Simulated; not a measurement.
# WNCl (singlet): inputs that go wrong at a displaced geometry (v1)

2 inputs are run for WNCl (singlet) as typed; the log has to tell whether the result can be used and what must change.

Program: an electronic-structure code, Gaussian basis. Level of theory: the settings change from run to run. These are calculated values, not measurements.

9 further runs of the same task are left out: 2 that didn't finish, 7 set aside as unsound or not needed. Runs told in other sessions of the task aren't counted.

## Step 1: What is computed

The geometry is a PBE0/def2-TZVP stationary point (not a proven minimum) with its atoms shifted at random (size 0.040 Å). No spin-orbit coupling is included. Elements past krypton take def2 core potentials.

3 atoms, charge 0, spin multiplicity 1.

Atoms are counted from 1 here; the program's logs count them from 0.

Bond lengths: W1–N2 1.658 Å, W1–Cl3 2.256 Å. Angles: N2–W1–Cl3 104.3°.

## Step 2: Try 1

Contents of in.yaml:

```yaml
crystal:
  periodic: [false, false, false]
  atoms:
    - {symbol: W, position_ang: [-0.007112, 0.135309, 0.303573]}
    - {symbol: N, position_ang: [-0.007945, -1.407569, 0.910853]}
    - {symbol: Cl, position_ang: [0.040019, -0.145540, -1.934022]}
basis:
  gaussian: {orbitals: def2-SVP}
correlation: {active_space: {window: {electrons: 2, orbitals: 2}}}
magnetization: {spin_polarized: true, initial_magnetization: 0}
```

Run with:

```bash
> dft run in.yaml --threads 1 --pin off --events-out ev --progress --plain --max-ram 2393MiB
```

The log of the run:

```text
Error: invalid value for `correlation.active_space`: it starts from restricted Hartree–Fock orbitals; set hamiltonian.xc: hf without magnetization.spin_polarized
```

Wall time 0.03 s (1 thread of Arm Neoverse V2, shared host).

What is wrong: The run was refused. An active space is asked on unrestricted orbitals. Fix: drop spin_polarized: true.

## Step 3: Try 2

Contents of in.yaml:

```yaml
crystal:
  periodic: [false, false, false]
  atoms:
    - {symbol: W, position_ang: [-0.007945, -1.357569, 1.210853]}
    - {symbol: N, position_ang: [-0.007945, -1.407569, 0.910853]}
    - {symbol: Cl, position_ang: [0.040019, -0.145540, -1.934022]}
basis:
  gaussian: {orbitals: def2-SVP}
magnetization: {spin_polarized: false}
correlation: {method: ccsd, electrons: all}
scf: {lower_state_search: light}
output: {forces: true}
```

Launched as before.

The log of the run, cut to the lines that bear on the results:

```text
Functional definition: HF
  name "HF"
  cite "Fock, Z. Phys. 61, 126 (1930) doi:10.1007/BF01340294"
  parent pbe
[...]
616 factors; integrals over basis functions are off by at most 2.2e-4 eV
[...]
a density is far from that of the atoms, so the factors are made again for it
677 factors; integrals over basis functions are off by at most 3.7e-5 eV
[...]
mean field -13071.50417615 eV, -480.3689182898 hartree, gradient 1.3e-6 eV, S^2 0.000000; 1 other end points of the search recorded, 0 dependent functions left out
reference -13071.50417615 eV, -480.3689182898 hartree; 19, 19 occupied and 45, 45 virtual orbitals, 677 factors
second order -11.34025895 eV of doubles, -0.00000000 eV of singles
cycle   1  -11.12180336 eV  change    2.2e-1 eV  update   1.1e-1
[...]
cycle  18  -11.51514528 eV  change    1.4e-6 eV  update   1.7e-6
[...]
Total energy: -13083.01932143 eV, -480.7920920735 hartree
Atom 0 at    -0.007945    -1.357569     1.210853 Å, force     0.061436  3233.851589 19389.766596 eV/Å
Atom 1 at    -0.007945    -1.407569     0.910853 Å, force    -0.030457 -3233.100506 -19391.988325 eV/Å
Atom 2 at     0.040019    -0.145540    -1.934022 Å, force    -0.030979    -0.751084     2.221728 eV/Å
Dipole moment:    -0.028049    -0.781496     1.402783 e Å
```

Run time: 18 s. Hardware: 1 thread of Arm Neoverse V2, shared host.

What is wrong: The run converged, which proves nothing about the input. One atom lies on top of another. The shortest distance is 0.30 Å, against 1.66 Å in the geometry of step 1. Its energy belongs to another geometry. Cure: restore its position.

## Step 4: How the runs ended

```csv
try,level,ended,cause,time
1,"CASSCF(2,2)/def2-SVP",refused,an active space is asked on unrestricted orbitals,0.03 s
2,CCSD on RHF/def2-SVP,converged,one atom lies on top of another,18 s
```

1 refused, 1 converged. The input that converges on a wrong geometry or spin is the dangerous one: no error points at it, so geometry and ⟨S²⟩ have to be checked.
